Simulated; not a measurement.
# H₂ on a LiMg₃(100) slab cut from the Fm-3m phase: a line through an energy map

How does the energy of H₂ on a LiMg₃(100) slab cut from the Fm-3m phase (8 atoms of substrate and one adsorbate in a 1 × 1 cell) vary with height of the H2 axis above the plane of Li7, at distance H9-H10 = 0.919 Å?

Computed with an electronic-structure code (DFT LDA, scalar-relativistic, plane waves, PAW, unless a step's input says otherwise).

20 further runs of the same task are left out: 20 set aside as unsound or not needed.

**1. The starting structure**

It takes space group P1 (No. 1, triclinic). The conventional cell has a = 4.866 Å, b = 4.866 Å, c = 23.219 Å, α = 90.00°, β = 90.00°, γ = 90.00°. Mg (site symmetry 1) has 2 Li at 2.98 Å and 2 Mg at 2.98 Å as nearest neighbours. Li (site symmetry 1) is surrounded by 8 Mg at 2.98 to 2.99 Å. Around Mg (site symmetry 1) lie 8 Mg at 2.98 to 2.99 Å. Mg (site symmetry 1) has 2 H at 2.64 to 3.03 Å and 4 Mg at 2.98 to 2.99 Å and 4 Li at 2.99 to 3.00 Å as nearest neighbours. Li (site symmetry 1) has 1 H at 1.50 Å as nearest neighbours. Mg (site symmetry 1) is surrounded by 1 H at 1.51 Å. Only part of the 10 independent sites is listed.

Coordinates:

```cif
data_structure
_symmetry_space_group_name_H-M 'P1'
_symmetry_Int_Tables_number 1
_cell_length_a 4.8660
_cell_length_b 4.8660
_cell_length_c 23.2191
_cell_angle_alpha 90.000
_cell_angle_beta 90.000
_cell_angle_gamma 90.000
_cell_volume 549.79
loop_
_atom_site_label
_atom_site_type_symbol
_atom_site_symmetry_multiplicity
_atom_site_Wyckoff_symbol
_atom_site_fract_x
_atom_site_fract_y
_atom_site_fract_z
_atom_site_occupancy
Mg1 Mg 1 a 0.50000 0.00000 0.17227 1
Mg2 Mg 1 a 0.00000 0.50000 0.17227 1
Li1 Li 1 a 0.00000 0.00000 0.24637 1
Mg3 Mg 1 a 0.50000 0.50000 0.24637 1
Mg4 Mg 1 a 0.00000 0.50000 0.32117 1
Mg5 Mg 1 a 0.50000 0.00000 0.32117 1
Li2 Li 1 a 0.50000 0.50000 0.39705 1
Mg6 Mg 1 a 0.00000 0.00000 0.39564 1
H1 H 1 a 0.25000 0.65557 0.41643 1
H2 H 1 a 0.25000 0.84443 0.41643 1
```

This is the geometry of the first run shown, built on a cell relaxed beforehand with the same method.

**2. Plan of the line**

Atoms count from 1 in the order of the input.

H2 lies flat over one site of a rigid substrate while its bond length and height are varied.

- distance H9-H10: 8 values from 0.650 to 2.650 Å
- height of the H2 axis above the plane of Li7: 9 values from 0.45 to 3.60 Å

Nothing else is relaxed. Points are written as (first, second).

**3. Grid point (0.919 Å, 0.45 Å)**

A dipole layer in the vacuum cancels the field that periodic copies would set up if the slab's two faces differ.

The input, input.yaml:

```yaml
crystal:
  lattice:
    - [4.8660176781, 0.0, 0.0]
    - [0.0, 4.8660176781, 0.0]
    - [0.0, 0.0, 23.2191483141]
  atoms:
    - { symbol: Mg, position: [0.5, 0.0, 0.1722716073] }
    - { symbol: Mg, position: [0.0, 0.5, 0.1722716073] }
    - { symbol: Li, position: [0.0, 0.0, 0.2463654985] }
    - { symbol: Mg, position: [0.5, 0.5, 0.2463654985] }
    - { symbol: Mg, position: [0.0, 0.5, 0.3211712586] }
    - { symbol: Mg, position: [0.5, 0.0, 0.3211712586] }
    - { symbol: Li, position: [0.5, 0.5, 0.3970493745] }
    - { symbol: Mg, position: [0.0, 0.0, 0.3956393742] }
    - { symbol: H, position: [0.25, 0.6555695991, 0.4164299303] }
    - { symbol: H, position: [0.25, 0.8444304009, 0.4164299303] }
basis:
  ecutwfc: 420
kpoints:
  mp_grid: { grid: [6, 6, 1] }
hamiltonian:
  xc: lda
scf:
  occupations: { method: gaussian, width: 0.1 }
output:
  forces: true
  eigenvalues: true
  write_density: true
  write_potential: true
  elf: true
  volumetric_format: npy
efield:
  axis: 3
  dipole_correction: true
  ramp_width: 0.04
```

Run with:

```
dft run input.yaml --threads 1 --pin off --max-ram 3072MiB --backend cpu --events-out ev --progress --plain --runs-dir out
```

Standard output:

```text
Warning: RAYON_NUM_THREADS=1 ignored (pool sized by the plan → 1); use --threads N
Engine: dft, aarch64-unknown-linux-gnu
Pseudopotentials: kind: paw
Pseudopotential: Mg, paw, valence charge 10, recommended cutoff 420 eV (normal), Mg.paw
Pseudopotential: Li, paw, valence charge 3, recommended cutoff 420 eV (normal), Li.paw
Pseudopotential: H, paw, valence charge 1, recommended cutoff 420 eV (normal), H.paw
Functional definition: SPW92
  exchange = slater_x
  correlation = pw_c
Crystal: 10 atoms, lattice volume = 549.786 Å³
Basis set: ecut = 420 eV, 10769 PW (Γ)
Bands: 44, of which v1, the nominal top of the filled ones, is band 34 counted from 1 (33 counted from 0)
Symmetry: 1 space group operations
Space group: P1 (ITA 1), of the structure as read, at distance tolerance 8.2e-5 Å
k-points: 20 of 36 (time reversal used)
Non-local potential: Mg, projectors of the file, l = 0: 3, l = 1: 2, l = 2: 1
Non-local potential: Li, projectors of the file, l = 0: 3, l = 1: 2, l = 2: 1
Non-local potential: H, projectors of the file, l = 0: 2, l = 1: 1
PAW form: soft (Blöchl's): semilocal exchange-correlation on the pseudo side does not see the compensation charge
PAW frozen core: Mg, regenerated for the run's functional, and the local potential with it (the file was generated under x = pbe(κ = 0.804, μ = 0.2195149727645171), c = pbe(β = 0.06672455060314922))
PAW one-centre angular grid: Mg, 110 points (default); XC on 64 Gauss nodes
PAW one-centre angular grid: Li, 110 points (default); XC on 64 Gauss nodes
PAW one-centre angular grid: H, 110 points (default); XC on 64 Gauss nodes
Initial density: superposition of atomic densities (neutral atoms: chi_scale 0, normalization atom), corrected by the library's trained network
Initial wavefunctions: pseudopotential atomic-orbital guess
Functional: x = slater, c = lda
SCF iter   1: F=—  HF=-11840.355757 eV  |F-HF|=—  |Δ(HF+E_count)|=         —  Δρ=4.89e-3  dr2=2.27e-1  ethr=1.77e-3  p=0.079 e·Å  D=2.59e-2 V/Å  ΔV_dip=-0.60 eV  dr2_dipole=4.64e-2  V_vac-E_F(+/−)=3.10/3.70 eV  ⟨swp⟩=13.2  Hψ=5038  notcnv=0  defer=2
efield: sawtooth ramp at fractional position 0.7744 (placed from the atoms, in the widest stretch of the axis that holds none; the zero of the levels goes with the place), width 0.0400; the density the first Hamiltonian is built on has a dipole p = 0.079 e·Å; the dipole correction subtracts the counter field D = 2.59e-2 V/Å, which shifts the + side's vacuum level by -0.60 eV against the − side's; the planar-averaged density in the ramp window peaks in size at 9.9e-6 e/Å³
preconditioner: auto → LDOS  [metal: Δε(μ)=0.115 eV  Ē_g=5.266 eV  σ=0.100 eV  W_gap=0.48  n_scr=78 (ndim 8)  ℏωp=6.3 eV  f_vac=0.598  D(μ)=4.14/eV (n_scr^D=8)  β→1.0]
SCF iter   2: F=—  HF=-11840.287515 eV  |F-HF|=—  |Δ(HF+E_count)|=   6.82e-2  Δρ=2.12e-3  dr2=1.57e-2  ethr=3.34e-4  p=0.052 e·Å  D=1.73e-2 V/Å  ΔV_dip=-0.40 eV  dr2_dipole=8.60e-4  V_vac-E_F(+/−)=3.25/3.65 eV  ⟨swp⟩=2.0  Hψ=1732  notcnv=0  defer=68
SCF iter   3: F=—  HF=-11840.280433 eV  |F-HF|=—  |Δ(HF+E_count)|=   7.08e-3  Δρ=7.77e-4  dr2=2.97e-3  ethr=2.31e-5  p=0.049 e·Å  D=1.62e-2 V/Å  ΔV_dip=-0.38 eV  dr2_dipole=3.62e-4  V_vac-E_F(+/−)=3.26/3.63 eV  ⟨swp⟩=2.0  Hψ=1585  notcnv=0  defer=68
SCF iter   4: F=—  HF=-11840.279916 eV  |F-HF|=—  |Δ(HF+E_count)|=   5.16e-4  Δρ=2.59e-4  dr2=6.24e-4  ethr=4.37e-6  p=0.046 e·Å  D=1.52e-2 V/Å  ΔV_dip=-0.35 eV  dr2_dipole=8.49e-5  V_vac-E_F(+/−)=3.27/3.63 eV  ⟨swp⟩=2.0  Hψ=1291  notcnv=0  defer=68
SCF iter   5: F=—  HF=-11840.279796 eV  |F-HF|=—  |Δ(HF+E_count)|=   1.20e-4  Δρ=6.46e-5  dr2=3.59e-5  ethr=9.17e-7  p=0.044 e·Å  D=1.46e-2 V/Å  ΔV_dip=-0.34 eV  dr2_dipole=4.54e-6  V_vac-E_F(+/−)=3.28/3.62 eV  ⟨swp⟩=2.0  Hψ=1114  notcnv=0  defer=68
SCF iter   6: F=—  HF=-11840.279813 eV  |F-HF|=—  |Δ(HF+E_count)|=   1.64e-5  Δρ=1.13e-5  dr2=1.33e-6  ethr=5.28e-8  p=0.044 e·Å  D=1.45e-2 V/Å  ΔV_dip=-0.34 eV  dr2_dipole=2.17e-8  V_vac-E_F(+/−)=3.29/3.62 eV  ⟨swp⟩=2.0  Hψ=985  notcnv=0  defer=68
SCF iter   7: F=-11840.279813 eV  HF=-11840.279813 eV  |F-HF|=1.08e-8  |Δ(HF+E_count)|=   3.68e-7  Δρ=2.64e-6  dr2=8.50e-8  ethr=1.47e-10  p=0.044 e·Å  D=1.45e-2 V/Å  ΔV_dip=-0.34 eV  dr2_dipole=2.57e-13  V_vac-E_F(+/−)=3.29/3.62 eV  ⟨swp⟩=20.4  Hψ=6872  notcnv=0
SCF 1 converged in 7 iterations: F = -11840.279813 eV  dr2 = 8.50e-8
WARN: The output density's exchange-correlation potential varies sharply where the density is thin. Do not read a vacuum level from v_tot or v_xc, or from such a field of the output density. On a cell that repeats whose density bears no net charge and no dipole along the vacuum's axis use v_es (v_loc + v_h of the components); under efield.dipole_correction with no amplitude use v_es + v_field, which holds any external_charges[].barrier, or the levels of the report's work_function block, which leave it out; under a non-zero efield.amplitude the vacuum is tilted and has no level; on a cell that repeats and bears such a dipole with no correction it is tilted too, and efield.dipole_correction with no amplitude gives each side of its ramp a level where efield: is served; in a cell that repeats whose density bears a net charge (total_charge, or a fill off its count) it is curved and has none; of a slab under crystal.periodic whose density bears no net charge use v_es, which has a level on each side, short of where the two are joined; of another it falls or rises all the way out and has none; of a slab beside external_charges read slab_vacuum_level instead, which it has where they leave it neutral. The grid or the basis barely resolves most such structure, and the values can differ between equally converged runs; as a rule a tighter scf.convergence.dr2_threshold does not remove it. Where the density itself ripples (under the LDA too) a higher basis.ecutwfc lessens it. The files hold the spikes' plane waves up to the density's cutoff. Files: v_tot_of_output_density and the like, and their columns of v_z.tsv (output.write_potential); v_xc_of_output_density and the like, and their columns of v_comp_z.tsv (output.write_potential_components). Measured: with its Gaussian average of σ = 0.25 Å subtracted twice, the exchange-correlation potential is over 0.1 eV at 26 of the grid points where the equally averaged density (valence and model cores) is under 1e-3 e/Å³, and 0.176 eV at the most among them, at an averaged density of 8.8e-6 e/Å³. The input density's (outcome.potential() and, of a run that writes arrays, v_tot and v_xc) is over 0.1 eV, so measured, at 44 points of its own thin density, 0.175 eV at the most. See output.write_potential in the manual, Limitations
SCF converged after 7 iterations
Free energy (F): -11840.279813 eV
Harris-Foulkes:  -11840.279813 eV  (|F-HF|=1.08e-8)
Internal energy: -11840.258579 eV  (E = F + TS)
E sigma→0 (E₀):  -11840.269196 eV
Entropy (-TS):   -0.021234 eV (-2.123 meV/atom)
Fermi energy:    -0.768552 eV
Dipole field:    D = 0.014470 V/Å  (p = 0.043964 e·Å, saw-weighted, corrected)
Work function:   Φ+ = 3.2862 eV   Φ− = 3.6221 eV
Levels:          The Fermi level and band energies are counted from a zero that moves with the ramp; work functions are not
--- Per-component energies (eV) ---
  E_band       = -2734.293839
  E_kinetic    = 521.015430
  E_local      = -43925.980825  (includes V_loc(G=0)·N_el)
  E_nonlocal   = 518.208377
  E_hartree    = 20308.441363
  E_xc         = -204.942429
  E_vxc        = -266.580825  (∫ρ·V_xc dr)
  E_paw        = -1666.548898  (= ΣΔE_a)
  E_vpaw       = -198.161272  (= ΣTr[D̂ρ^β])
  E_aug_tail   = -0.002362  (compensation charges beyond the density's cutoff)
  E_efield     = 0.000318  (sawtooth field / dipole correction)
  E_vefield    = 0.324464  (∫n·V_field dr)
  E_ewald      = 12608.647571
  E_core_change = 0.902876  (= ΣΔE_core)
  E_smearing   = -0.021234  (= −TS)
  E_closure    = 0.000000  (closes the sum)
  Σ components = -11840.279813   (vs F -11840.279813, Δ=0.00e0)
--- Forces (eV/Å), atoms counted from 1 ---
  atom   1  Mg     0.08829178     0.05574820     0.03353885
  atom   2  Mg    -0.08635778    -0.06833355    -0.00586633
  atom   3  Li     0.04069346    -0.02121264    -0.01219703
  atom   4  Mg     0.03145021    -0.01753364    -0.03873908
  atom   5  Mg    -0.06134549    -0.08214158    -0.11424595
  atom   6  Mg     0.11158050     0.05804309    -0.12568135
  atom   7  Li     1.19239098    -0.70347334    -0.44454732
  atom   8  Mg    -2.93103292     1.91543412    -1.12397003
  atom   9  H     -1.80110222     0.80290211     0.43772039
  atom  10  H      3.41538201    -1.93928381     1.39406069
  max |Σ_I F_I| component: 1.49e-4 eV/Å
--- Band table (eV; the first three rows and the last of 20) ---
  k-point 0: bands = ["-76.4636", "-76.4512", "-76.4345", "-76.0249", "-76.0146", "-75.8778", "-46.9133", "-46.2104", "-43.9555", "-43.9036", "-43.8881", "-43.8875", "-43.8668", "-43.8615", "-43.8490", "-43.8439", "-43.8420", "-43.4618", "-43.4523", "-43.4499", "-43.4455", "-43.4403", "-43.4339", "-43.3091", "-43.3039", "-43.2992", "-10.1112", "-6.6213", "-4.9352", "-2.5383", "-1.3871", "-1.3445", "-0.9333", "-0.7723", "-0.2206", "0.0483", "0.3306", "0.7380", "0.9976", "1.4569", "1.8715", "2.2751", "2.3650", "2.6286"]
  k-point 1: bands = ["-76.4636", "-76.4512", "-76.4345", "-76.0249", "-76.0146", "-75.8778", "-46.9133", "-46.2104", "-43.9555", "-43.9036", "-43.8881", "-43.8875", "-43.8667", "-43.8613", "-43.8492", "-43.8441", "-43.8420", "-43.4619", "-43.4520", "-43.4499", "-43.4452", "-43.4406", "-43.4341", "-43.3089", "-43.3040", "-43.2993", "-10.0829", "-6.4710", "-4.8035", "-2.9151", "-2.2412", "-1.4394", "-1.1695", "-0.5042", "-0.1772", "0.1693", "0.7952", "0.9538", "1.1502", "1.7574", "1.8494", "2.4603", "2.5523", "2.6891"]
  k-point 2: bands = ["-76.4636", "-76.4512", "-76.4345", "-76.0249", "-76.0146", "-75.8778", "-46.9133", "-46.2105", "-43.9555", "-43.9036", "-43.8882", "-43.8876", "-43.8664", "-43.8610", "-43.8495", "-43.8443", "-43.8420", "-43.4620", "-43.4513", "-43.4500", "-43.4448", "-43.4411", "-43.4346", "-43.3087", "-43.3040", "-43.2995", "-10.0246", "-6.0337", "-4.5333", "-3.9501", "-2.8309", "-1.8019", "-0.9731", "-0.6556", "0.0738", "0.3009", "0.7279", "1.2579", "1.3908", "1.5747", "1.8476", "2.1505", "2.3722", "3.1042"]
  k-point 19: bands = ["-76.4636", "-76.4512", "-76.4345", "-76.0249", "-76.0146", "-75.8778", "-46.9133", "-46.2105", "-43.9555", "-43.9037", "-43.8883", "-43.8877", "-43.8671", "-43.8617", "-43.8488", "-43.8437", "-43.8419", "-43.4620", "-43.4521", "-43.4505", "-43.4466", "-43.4393", "-43.4335", "-43.3080", "-43.3045", "-43.2996", "-9.9243", "-4.1669", "-3.9984", "-3.9323", "-3.4681", "-2.8072", "-2.1183", "-2.0034", "-1.6750", "-0.8071", "-0.3873", "0.0290", "1.3259", "1.6889", "2.0726", "2.2378", "3.5699", "3.8029"]
```

Run time: 56 s. Hardware: 1 thread of Arm Neoverse V1, shared host; peak memory 0.67 GiB.

This gives work function 3.29 eV (top face), 3.62 eV (bottom face); dipole along +c 0.044 e·Å per cell.

Density in a lattice plane of the grid's cell (edges 4.87 and 23.22 Å, at 0.000 of the third edge), which holds Mg and Li.

Ten even steps from '0' (0.00 e/Å³) to '9' (27.90 e/Å³):
```
000000
000000
000000
000000
000000
000000
000000
000000
000000
000000
000000
900000
000000
000100
300000
000000
000100
000000
000000
000000
```
Columns run along the first of these edges and rows up along the second, over one cell in 6 and 20 even steps from the bottom left corner. Atoms in the plane (fractional): Mg at (0.50, 0.17), Li at (0.00, 0.25), Mg at (0.50, 0.32), Mg at (0.00, 0.40).

ELF in the same plane.

Ten even steps from '0' (0.00) to '9' (0.99):
```
000000
000000
000000
000000
000000
000000
000000
000000
000000
210012
143045
215371
151215
250403
904550
141214
450406
223443
000000
000000
```
Columns run along the first of these edges and rows up along the second, over one cell in 6 and 20 even steps from the bottom left corner. Atoms in the plane (fractional): Mg at (0.50, 0.17), Li at (0.00, 0.25), Mg at (0.50, 0.32), Mg at (0.00, 0.40).

Both are smooth fields of the valence electrons: close to the nuclei they are not physical.

Outside the cores ELF peaks at 1.00 at H; 0.83 between the atoms, 1.7 Å from Mg; 0.72 beside Mg, off the lines to its neighbours, 1.6 Å from Mg.

(Part 1 of 4 ends here.)
